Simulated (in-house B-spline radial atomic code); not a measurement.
# Es²⁶⁺: binding energies from hole states

Wanted: ΔSCF binding energies of Es²⁶⁺.

Method: Dirac-Hartree-Fock, average of configuration, Fermi nucleus, basis-set limit. Code: in-house B-spline radial atomic code version 1.

## Step 1: What is computed

| Property | Result |
| --- | --- |
| element | einsteinium (Z = 99) |
| charge | +26 |
| electrons | 73 |
| configuration | [Xe] 4f14 5d5 |
| Hamiltonian | Dirac-Coulomb |
| nucleus | Fermi, rms radius 5.850 fm |

The outer shells:

[Xe] 4f14 5d5
```
[Xe] core
4f [↑↓][↑↓][↑↓][↑↓][↑↓][↑↓][↑↓]
5d [↑ ][↑ ][↑ ][↑ ][↑ ]
```

The boxes draw the filling by Hund's rule, which heavy ions in jj coupling don't follow; these runs average over all states of the configuration.

The run's settings:

```ini
Z = 99
electrons = 73.0
configuration = [Xe] 4f14 5d5
hamiltonian = dirac
method = hf
spin_polarised = False
nucleus = fermi
rms_radius = 5.850476623640732
mass_number = 252
atomic_mass = 252.082979173
speed_of_light = 137.035999084
```

From the earlier run of the reference: total energy -33693.141558 hartree. Levels, eight at most:

| orbital | occupation | energy (eV) | <r> (bohr) |
| --- | --- | --- | --- |
| 4d5/2 | 6 | -1657.28 | 0.3207 |
| 4f5/2 | 6 | -1253.64 | 0.3024 |
| 4f7/2 | 8 | -1235.60 | 0.3074 |
| 5s1/2 | 2 | -1079.13 | 0.5599 |
| 5p1/2 | 2 | -991.38 | 0.5716 |
| 5p3/2 | 4 | -886.06 | 0.6316 |
| 5d3/2 | 2 | -757.37 | 0.6616 |
| 5d5/2 | 3 | -739.66 | 0.6790 |

## Step 2: The 3d3/2 hole

In configurations, a minus sign after the shell means j = l − 1/2 and a plus sign j = l + 1/2; the count of electrons follows.

Settings: those of step 1 with these lines changed.

```diff
@@ -1,4 +1,4 @@
 Z = 99
-electrons = 73.0
-configuration = [Xe] 4f14 5d5
+electrons = 72.0
+configuration = 1s2 2s2 2p6 3s2 3p6 3d-3 3d+6 4s2 4p6 4d10 4f14 5s2 5p6 5d5
 hamiltonian = dirac
```

The program writes no log. Results of the run, from its result record (rounded, main fields):

```text
status: converged
scf [iteration, energy, orbital gradient]:
  - [1, -33303.4452282, 6.06]
  - [2, -33464.3642911, 2.91]
  - [3, -33493.8401701, 0.888]
  - [4, -33496.8007816, 0.257]
  - [5, -33497.0561401, 0.112]
  - [6, -33497.1058439, 0.00286]
  - [7, -33497.1058642, 0.000355]
  - [8, -33497.1058646, 1.73e-05]
  - [9, -33497.1058646, 3.41e-07]
energy [hartree]: {"total": -33497.1058646, "kinetic": 42893.4196668, "nuclear": -86150.5471965, "coulomb": 10253.252163, "exact_exchange": -493.23049794}
breit [hartree]: {"gaunt": 54.48711, "retardation": -5.679499, "frequency_dependence": -1.442658}
qed [hartree]: {"self_energy": 47.03225, "uehling": -13.21779, "wichmann_kroll": 0.7603404}
recoil [hartree]: 0.04047494
total_with_corrections [hartree]: -33415.125633
orbitals [hartree, bohr; first row names the columns]:
  - ["name", "occ", "eps", "<r>"]
  - ["1s1/2", 2.0, -5157.5254, 0.012201]
  - ["2s1/2", 2.0, -1024.3596, 0.050274]
  - ["2p1/2", 2.0, -990.5075, 0.040281]
  - ["2p3/2", 4.0, -786.47703, 0.051469]
  - ["3s1/2", 2.0, -289.54345, 0.13093]
  - ["3p1/2", 2.0, -273.91184, 0.12249]
  - ["3p3/2", 4.0, -225.53938, 0.1422]
  - ["3d3/2", 3.0, -202.1566, 0.12268]
  - ["3d5/2", 6.0, -192.8199, 0.12779]
  - ["4s1/2", 2.0, -98.115166, 0.28083]
  - ["4p1/2", 2.0, -90.949983, 0.27773]
  - ["4p3/2", 4.0, -77.369364, 0.31346]
  - ["4d3/2", 4.0, -66.06088, 0.30623]
  - ["4d5/2", 6.0, -63.66333, 0.31682]
  - ["4f5/2", 6.0, -48.807164, 0.29728]
  - ["4f7/2", 8.0, -48.206363, 0.30153]
  - ["5s1/2", 2.0, -41.48453, 0.55307]
  - ["5p1/2", 2.0, -38.231556, 0.5637]
  - ["5p3/2", 4.0, -34.233507, 0.62222]
  - ["5d3/2", 2.0, -29.446941, 0.64923]
  - ["5d5/2", 3.0, -28.782905, 0.66567]
sum_r [bohr^k]: {"-1": 870.4768, "1": 20.33242, "2": 9.29537}
energy_minus_base [hartree]: 196.035693
energy_minus_base_with_corrections [hartree]: 195.624232
```

Run time: 1.1 s. Hardware: 1 thread, shared host.

energy_minus_base is the energy less that of the reference run.

## Step 3: The 3d5/2 hole

Settings: those of step 2 with these lines changed.

```diff
@@ -2,3 +2,3 @@
 electrons = 72.0
-configuration = 1s2 2s2 2p6 3s2 3p6 3d-3 3d+6 4s2 4p6 4d10 4f14 5s2 5p6 5d5
+configuration = 1s2 2s2 2p6 3s2 3p6 3d-4 3d+5 4s2 4p6 4d10 4f14 5s2 5p6 5d5
 hamiltonian = dirac
```

From the record:

```text
status: converged
scf [iteration, energy, orbital gradient]:
  - [1, -33313.0175241, 6.1]
  - [2, -33473.7546125, 2.92]
  - [3, -33503.1181836, 0.898]
  - [4, -33506.0683943, 0.26]
  - [5, -33506.3231827, 0.11]
  - [6, -33506.3726807, 0.00296]
  - [7, -33506.3727011, 0.000363]
  - [8, -33506.3727015, 1.76e-05]
  - [9, -33506.3727015, 3.33e-07]
energy [hartree]: {"total": -33506.3727015, "kinetic": 42921.8170721, "nuclear": -86193.9351962, "coulomb": 10259.312499, "exact_exchange": -493.567076495}
breit [hartree]: {"gaunt": 54.62905, "retardation": -5.681705, "frequency_dependence": -1.435951}
qed [hartree]: {"self_energy": 47.00933, "uehling": -13.21712, "wichmann_kroll": 0.7603041}
recoil [hartree]: 0.0404459
total_with_corrections [hartree]: -33424.268339
orbitals [hartree, bohr; first row names the columns]:
  - ["name", "occ", "eps", "<r>"]
  - ["1s1/2", 2.0, -5157.0789, 0.012201]
  - ["2s1/2", 2.0, -1024.0165, 0.050279]
  - ["2p1/2", 2.0, -990.37092, 0.040299]
  - ["2p3/2", 4.0, -785.96658, 0.051465]
  - ["3s1/2", 2.0, -289.43879, 0.13095]
  - ["3p1/2", 2.0, -274.29456, 0.12248]
  - ["3p3/2", 4.0, -225.24714, 0.14227]
  - ["3d3/2", 4.0, -202.1322, 0.12215]
  - ["3d5/2", 5.0, -192.64441, 0.12845]
  - ["4s1/2", 2.0, -98.098311, 0.28087]
  - ["4p1/2", 2.0, -90.969225, 0.27771]
  - ["4p3/2", 4.0, -77.340209, 0.31355]
  - ["4d3/2", 4.0, -66.125679, 0.30655]
  - ["4d5/2", 6.0, -63.598977, 0.31653]
  - ["4f5/2", 6.0, -48.903391, 0.29672]
  - ["4f7/2", 8.0, -48.131589, 0.30206]
  - ["5s1/2", 2.0, -41.480314, 0.55313]
  - ["5p1/2", 2.0, -38.234942, 0.56368]
  - ["5p3/2", 4.0, -34.225895, 0.62235]
  - ["5d3/2", 2.0, -29.461251, 0.64894]
  - ["5d5/2", 3.0, -28.766658, 0.66604]
sum_r [bohr^k]: {"-1": 870.915, "1": 20.3308, "2": 9.29722}
energy_minus_base [hartree]: 186.768856
energy_minus_base_with_corrections [hartree]: 186.481526
```

Wall time 1.1 s (1 thread, shared host).

## Step 4: The 4s hole

Settings: those of step 3 with these lines changed.

```diff
@@ -2,3 +2,3 @@
 electrons = 72.0
-configuration = 1s2 2s2 2p6 3s2 3p6 3d-4 3d+5 4s2 4p6 4d10 4f14 5s2 5p6 5d5
+configuration = 1s2 2s2 2p6 3s2 3p6 3d10 4s1 4p6 4d10 4f14 5s2 5p6 5d5
 hamiltonian = dirac
```

From the record:

```text
status: converged
scf [iteration, energy, orbital gradient]:
  - [1, -33416.0862916, 5.96]
  - [2, -33568.5035822, 2.89]
  - [3, -33595.2958753, 0.941]
  - [4, -33597.9939891, 0.305]
  - [5, -33598.2313518, 0.0958]
  - [6, -33598.2762333, 0.00342]
  - [7, -33598.2762545, 0.000334]
  - [8, -33598.2762547, 2.13e-05]
  - [9, -33598.2762547, 3.83e-07]
energy [hartree]: {"total": -33598.2762547, "kinetic": 42954.6729685, "nuclear": -86394.6257757, "coulomb": 10338.6861975, "exact_exchange": -497.009644931}
breit [hartree]: {"gaunt": 54.81021, "retardation": -5.714438, "frequency_dependence": -1.442822}
qed [hartree]: {"self_energy": 46.80102, "uehling": -13.15315, "wichmann_kroll": 0.7568601}
recoil [hartree]: 0.04004865
total_with_corrections [hartree]: -33516.1785161
orbitals [hartree, bohr; first row names the columns]:
  - ["name", "occ", "eps", "<r>"]
  - ["1s1/2", 2.0, -5154.2688, 0.012201]
  - ["2s1/2", 2.0, -1020.9251, 0.050295]
  - ["2p1/2", 2.0, -987.26099, 0.040302]
  - ["2p3/2", 4.0, -783.04962, 0.051493]
  - ["3s1/2", 2.0, -287.56774, 0.13136]
  - ["3p1/2", 2.0, -272.25606, 0.12281]
  - ["3p3/2", 4.0, -223.76668, 0.14266]
  - ["3d3/2", 4.0, -199.99373, 0.12266]
  - ["3d5/2", 6.0, -190.66306, 0.1284]
  - ["4s1/2", 1.0, -97.74149, 0.28276]
  - ["4p1/2", 2.0, -90.223153, 0.27897]
  - ["4p3/2", 4.0, -76.763147, 0.31511]
  - ["4d3/2", 4.0, -65.646419, 0.30841]
  - ["4d5/2", 6.0, -63.201745, 0.3188]
  - ["4f5/2", 6.0, -48.498048, 0.29949]
  - ["4f7/2", 8.0, -47.820734, 0.30433]
  - ["5s1/2", 2.0, -41.335729, 0.55405]
  - ["5p1/2", 2.0, -38.125054, 0.56522]
  - ["5p3/2", 4.0, -34.128962, 0.62393]
  - ["5d3/2", 2.0, -29.366849, 0.65105]
  - ["5d5/2", 3.0, -28.687295, 0.66792]
sum_r [bohr^k]: {"-1": 872.9408, "1": 20.27082, "2": 9.304947}
energy_minus_base [hartree]: 94.8653031
energy_minus_base_with_corrections [hartree]: 94.5713489
```

It took 1.1 s on 1 thread, shared host.

## Step 5: The 4p1/2 hole

Settings: those of step 4 with these lines changed.

```diff
@@ -2,3 +2,3 @@
 electrons = 72.0
-configuration = 1s2 2s2 2p6 3s2 3p6 3d10 4s1 4p6 4d10 4f14 5s2 5p6 5d5
+configuration = 1s2 2s2 2p6 3s2 3p6 3d10 4s2 4p-1 4p+4 4d10 4f14 5s2 5p6 5d5
 hamiltonian = dirac
```

From the record:

```text
status: converged
scf [iteration, energy, orbital gradient]:
  - [1, -33423.194409, 5.97]
  - [2, -33575.7557122, 2.85]
  - [3, -33602.4802386, 0.921]
  - [4, -33605.1787069, 0.295]
  - [5, -33605.4168401, 0.0945]
  - [6, -33605.4616966, 0.00331]
  - [7, -33605.4617176, 0.000302]
  - [8, -33605.4617178, 1.97e-05]
  - [9, -33605.4617178, 3.91e-07]
energy [hartree]: {"total": -33605.4617178, "kinetic": 42965.3331225, "nuclear": -86409.9861619, "coulomb": 10336.618534, "exact_exchange": -497.427212321}
breit [hartree]: {"gaunt": 54.70206, "retardation": -5.705841, "frequency_dependence": -1.44716}
qed [hartree]: {"self_energy": 46.96559, "uehling": -13.19969, "wichmann_kroll": 0.7591546}
recoil [hartree]: 0.04033205
total_with_corrections [hartree]: -33523.3472746
orbitals [hartree, bohr; first row names the columns]:
  - ["name", "occ", "eps", "<r>"]
  - ["1s1/2", 2.0, -5154.5364, 0.012201]
  - ["2s1/2", 2.0, -1021.0894, 0.050287]
  - ["2p1/2", 2.0, -987.28025, 0.040306]
  - ["2p3/2", 4.0, -783.15918, 0.05149]
  - ["3s1/2", 2.0, -287.70677, 0.13123]
  - ["3p1/2", 2.0, -272.18157, 0.12293]
  - ["3p3/2", 4.0, -223.82618, 0.14266]
  - ["3d3/2", 4.0, -200.00362, 0.12264]
  - ["3d5/2", 6.0, -190.70839, 0.12839]
  - ["4s1/2", 2.0, -97.398928, 0.28196]
  - ["4p1/2", 1.0, -90.583272, 0.27988]
  - ["4p3/2", 4.0, -76.946881, 0.31483]
  - ["4d3/2", 4.0, -65.47632, 0.30864]
  - ["4d5/2", 6.0, -63.269212, 0.31866]
  - ["4f5/2", 6.0, -48.446762, 0.2995]
  - ["4f7/2", 8.0, -47.852279, 0.30425]
  - ["5s1/2", 2.0, -41.374648, 0.55443]
  - ["5p1/2", 2.0, -38.083759, 0.56481]
  - ["5p3/2", 4.0, -34.144639, 0.62379]
  - ["5d3/2", 2.0, -29.355297, 0.65116]
  - ["5d5/2", 3.0, -28.693749, 0.66782]
sum_r [bohr^k]: {"-1": 873.0971, "1": 20.27151, "2": 9.304037}
energy_minus_base [hartree]: 87.67984
energy_minus_base_with_corrections [hartree]: 87.4025904
```

Wall time 1.1 s (1 thread, shared host).

## Step 6: The 4p3/2 hole

Settings: those of step 5 with these lines changed.

```diff
@@ -2,3 +2,3 @@
 electrons = 72.0
-configuration = 1s2 2s2 2p6 3s2 3p6 3d10 4s2 4p-1 4p+4 4d10 4f14 5s2 5p6 5d5
+configuration = 1s2 2s2 2p6 3s2 3p6 3d10 4s2 4p-2 4p+3 4d10 4f14 5s2 5p6 5d5
 hamiltonian = dirac
```

From the record:

```text
status: converged
scf [iteration, energy, orbital gradient]:
  - [1, -33439.8921829, 5.92]
  - [2, -33589.7684017, 2.77]
  - [3, -33615.8514248, 0.829]
  - [4, -33618.4793856, 0.243]
  - [5, -33618.7112495, 0.102]
  - [6, -33618.7548886, 0.00326]
  - [7, -33618.7549097, 0.000282]
  - [8, -33618.7549099, 1.96e-05]
  - [9, -33618.7549099, 4.49e-07]
energy [hartree]: {"total": -33618.7549099, "kinetic": 43019.1678298, "nuclear": -86488.9333759, "coulomb": 10349.2200474, "exact_exchange": -498.209411142}
breit [hartree]: {"gaunt": 54.82841, "retardation": -5.707373, "frequency_dependence": -1.421106}
qed [hartree]: {"self_energy": 46.97367, "uehling": -13.21181, "wichmann_kroll": 0.7599703}
recoil [hartree]: 0.04015851
total_with_corrections [hartree]: -33536.4929897
orbitals [hartree, bohr; first row names the columns]:
  - ["name", "occ", "eps", "<r>"]
  - ["1s1/2", 2.0, -5153.9402, 0.012201]
  - ["2s1/2", 2.0, -1020.7435, 0.050291]
  - ["2p1/2", 2.0, -987.02746, 0.040302]
  - ["2p3/2", 4.0, -782.78343, 0.051497]
  - ["3s1/2", 2.0, -287.44081, 0.13127]
  - ["3p1/2", 2.0, -272.0585, 0.12282]
  - ["3p3/2", 4.0, -223.52331, 0.14283]
  - ["3d3/2", 4.0, -199.78045, 0.12268]
  - ["3d5/2", 6.0, -190.43761, 0.12842]
  - ["4s1/2", 2.0, -97.297442, 0.28196]
  - ["4p1/2", 2.0, -90.303801, 0.27903]
  - ["4p3/2", 3.0, -76.886013, 0.31624]
  - ["4d3/2", 4.0, -65.585911, 0.30861]
  - ["4d5/2", 6.0, -63.035788, 0.31907]
  - ["4f5/2", 6.0, -48.398042, 0.29995]
  - ["4f7/2", 8.0, -47.688871, 0.30479]
  - ["5s1/2", 2.0, -41.345556, 0.55487]
  - ["5p1/2", 2.0, -38.109404, 0.56552]
  - ["5p3/2", 4.0, -34.103074, 0.62327]
  - ["5d3/2", 2.0, -29.352167, 0.65144]
  - ["5d5/2", 3.0, -28.668069, 0.66837]
sum_r [bohr^k]: {"-1": 873.8947, "1": 20.25177, "2": 9.295172}
energy_minus_base [hartree]: 74.3866479
energy_minus_base_with_corrections [hartree]: 74.2568753
```

Wall time 1.1 s (1 thread, shared host).

## Step 7: The 4d3/2 hole

Settings: those of step 6 with these lines changed.

```diff
@@ -2,3 +2,3 @@
 electrons = 72.0
-configuration = 1s2 2s2 2p6 3s2 3p6 3d10 4s2 4p-2 4p+3 4d10 4f14 5s2 5p6 5d5
+configuration = 1s2 2s2 2p6 3s2 3p6 3d10 4s2 4p6 4d-3 4d+6 4f14 5s2 5p6 5d5
 hamiltonian = dirac
```

From the record:

```text
status: converged
scf [iteration, energy, orbital gradient]:
  - [1, -33452.0932859, 5.93]
  - [2, -33601.5726932, 2.43]
  - [3, -33627.2018316, 0.767]
  - [4, -33629.8066459, 0.235]
  - [5, -33630.0405991, 0.0873]
  - [6, -33630.0835581, 0.00396]
  - [7, -33630.0835792, 0.000327]
  - [8, -33630.0835796, 1.69e-05]
  - [9, -33630.0835796, 3.88e-07]
energy [hartree]: {"total": -33630.0835796, "kinetic": 43031.9656703, "nuclear": -86510.4888018, "coulomb": 10347.3532489, "exact_exchange": -498.913696942}
breit [hartree]: {"gaunt": 54.8845, "retardation": -5.723325, "frequency_dependence": -1.4403}
qed [hartree]: {"self_energy": 47.00413, "uehling": -13.21195, "wichmann_kroll": 0.760007}
recoil [hartree]: 0.04021673
total_with_corrections [hartree]: -33547.7703095
orbitals [hartree, bohr; first row names the columns]:
  - ["name", "occ", "eps", "<r>"]
  - ["1s1/2", 2.0, -5153.7976, 0.012201]
  - ["2s1/2", 2.0, -1020.8048, 0.050292]
  - ["2p1/2", 2.0, -986.99454, 0.040303]
  - ["2p3/2", 4.0, -782.89, 0.051495]
  - ["3s1/2", 2.0, -287.52591, 0.13125]
  - ["3p1/2", 2.0, -272.10075, 0.12281]
  - ["3p3/2", 4.0, -223.63828, 0.14269]
  - ["3d3/2", 4.0, -199.77316, 0.12281]
  - ["3d5/2", 6.0, -190.5287, 0.12841]
  - ["4s1/2", 2.0, -97.488707, 0.28198]
  - ["4p1/2", 2.0, -90.143688, 0.27901]
  - ["4p3/2", 4.0, -76.89561, 0.31496]
  - ["4d3/2", 3.0, -65.612804, 0.30775]
  - ["4d5/2", 6.0, -63.200698, 0.31888]
  - ["4f5/2", 6.0, -48.288764, 0.29981]
  - ["4f7/2", 8.0, -47.759082, 0.30468]
  - ["5s1/2", 2.0, -41.360156, 0.55467]
  - ["5p1/2", 2.0, -38.096823, 0.56566]
  - ["5p3/2", 4.0, -34.130226, 0.62408]
  - ["5d3/2", 2.0, -29.325681, 0.65278]
  - ["5d5/2", 3.0, -28.679226, 0.66819]
sum_r [bohr^k]: {"-1": 874.1124, "1": 20.25386, "2": 9.294216}
energy_minus_base [hartree]: 63.0579783
energy_minus_base_with_corrections [hartree]: 62.9795555
```

Run time: 1.1 s. Hardware: 1 thread, shared host.

## Step 8: The 4d5/2 hole

Settings: those of step 7 with these lines changed.

```diff
@@ -2,3 +2,3 @@
 electrons = 72.0
-configuration = 1s2 2s2 2p6 3s2 3p6 3d10 4s2 4p6 4d-3 4d+6 4f14 5s2 5p6 5d5
+configuration = 1s2 2s2 2p6 3s2 3p6 3d10 4s2 4p6 4d-4 4d+5 4f14 5s2 5p6 5d5
 hamiltonian = dirac
```

From the record:

```text
status: converged
scf [iteration, energy, orbital gradient]:
  - [1, -33455.4988811, 5.79]
  - [2, -33604.1353528, 2.42]
  - [3, -33629.6190158, 0.767]
  - [4, -33632.2029444, 0.235]
  - [5, -33632.4345135, 0.0888]
  - [6, -33632.4771374, 0.0039]
  - [7, -33632.4771583, 0.000323]
  - [8, -33632.4771587, 1.72e-05]
  - [9, -33632.4771587, 3.87e-07]
energy [hartree]: {"total": -33632.4771587, "kinetic": 43039.3376566, "nuclear": -86523.4987453, "coulomb": 10350.7786929, "exact_exchange": -499.094762821}
breit [hartree]: {"gaunt": 54.91987, "retardation": -5.723691, "frequency_dependence": -1.438391}
qed [hartree]: {"self_energy": 46.99828, "uehling": -13.21176, "wichmann_kroll": 0.7599968}
recoil [hartree]: 0.04020988
total_with_corrections [hartree]: -33550.1326495
orbitals [hartree, bohr; first row names the columns]:
  - ["name", "occ", "eps", "<r>"]
  - ["1s1/2", 2.0, -5153.6639, 0.012201]
  - ["2s1/2", 2.0, -1020.699, 0.050293]
  - ["2p1/2", 2.0, -986.93935, 0.040306]
  - ["2p3/2", 4.0, -782.74592, 0.051495]
  - ["3s1/2", 2.0, -287.46004, 0.13125]
  - ["3p1/2", 2.0, -272.05533, 0.12282]
  - ["3p3/2", 4.0, -223.56374, 0.14268]
  - ["3d3/2", 4.0, -199.79235, 0.12267]
  - ["3d5/2", 6.0, -190.40897, 0.12856]
  - ["4s1/2", 2.0, -97.455821, 0.28201]
  - ["4p1/2", 2.0, -90.346572, 0.27907]
  - ["4p3/2", 4.0, -76.757117, 0.31508]
  - ["4d3/2", 4.0, -65.612153, 0.3086]
  - ["4d5/2", 5.0, -63.154782, 0.31852]
  - ["4f5/2", 6.0, -48.394824, 0.29997]
  - ["4f7/2", 8.0, -47.627786, 0.30478]
  - ["5s1/2", 2.0, -41.351542, 0.55477]
  - ["5p1/2", 2.0, -38.109259, 0.56551]
  - ["5p3/2", 4.0, -34.116342, 0.62429]
  - ["5d3/2", 2.0, -29.351556, 0.65147]
  - ["5d5/2", 3.0, -28.653003, 0.66919]
sum_r [bohr^k]: {"-1": 874.2438, "1": 20.24833, "2": 9.291556}
energy_minus_base [hartree]: 60.6643992
energy_minus_base_with_corrections [hartree]: 60.6172154
```

Run time: 1.1 s. Hardware: 1 thread, shared host.

## Step 9: Results

| hole | ΔSCF (eV) | with Breit, QED, recoil (eV) | −ε of the parent (eV) | −ε less ΔSCF (eV) |
| --- | --- | --- | --- | --- |
| 3d3/2 | 5334.40 | 5323.21 | 5362.11 | 27.70 |
| 3d5/2 | 5082.24 | 5074.42 | 5108.65 | 26.41 |
| 4s | 2581.42 | 2573.42 | 2589.49 | 8.07 |
| 4p1/2 | 2385.89 | 2378.35 | 2394.21 | 8.32 |
| 4p3/2 | 2024.16 | 2020.63 | 2030.70 | 6.54 |
| 4d3/2 | 1715.90 | 1713.76 | 1722.93 | 7.03 |
| 4d5/2 | 1650.76 | 1649.48 | 1657.28 | 6.52 |

What this shows: Every ΔSCF value lies below −ε, since the other electrons relax into the hole: by 27.7 eV for 3d3/2 and 6.52 eV for 4d5/2. The spin-orbit splitting of the 3d hole is 248.79 eV with those corrections. Two partly filled shells share a symmetry and can mix in the average, which may lower the energy, in these hole states: 3d3/2; 3d5/2; 4d3/2; 4d5/2. Values are for the free ion, measured from the vacuum level.
